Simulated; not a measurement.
# SrTiO3 (Pm-3m): the equilibrium volume, part 2 of 2

At what volume is SrTiO3 (Pm-3m) free of pressure?

DFT PBE, scalar-relativistic, plane waves, PAW.

**4. The cell, before and after**

How the cell compares, before and after:

| cell as typed | before | after | change |
| --- | --- | --- | --- |
| a (Å) | 3.913 | 3.936 | +0.6 % |
| b (Å) | 3.913 | 3.936 | +0.6 % |
| c (Å) | 3.913 | 3.936 | +0.6 % |
| volume (Å³/atom) | 11.980 | 12.199 | +1.8 % |
| shortest distance (Å) | 1.956 | 1.968 | +0.6 % |
| space group | Pm-3m | Pm-3m | same |

**5. What came out**

What follows sums up all 2 parts. Changes of volume or cell count from the first structure of part 1.

```
         quantity                                                                      value
           volume                                                             12.199 Å³/atom
         pressure                                                                   0.01 GPa
conventional cell  a = 3.936 Å, b = 3.936 Å, c = 3.936 Å, α = 90.00°, β = 90.00°, γ = 90.00°
  gap on the mesh                                                                    1.84 eV
```

From the first run shown, the volume went from 11.98 to 12.20 Å³/atom (+1.8 %) in 2 runs, where the pressure is zero within 0.01 GPa.

These are semilocal Kohn-Sham gaps, which aren't the measured quantity. Such gaps usually fall short of the measured ones.

Wall time of the runs with 5 atoms in the input: PBE single point, 0.41 s; PBE cell relaxation, 2.3 s. They ran on 8 threads of Arm Neoverse V2. Launch command: `dft run input.yaml --threads 8 --pin off --max-ram 16384MiB --backend cpu --events-out ev --progress --plain --runs-dir out`. The times give a sense of scale, and aren't a controlled comparison. The hosts were shared, and the program was a development build.
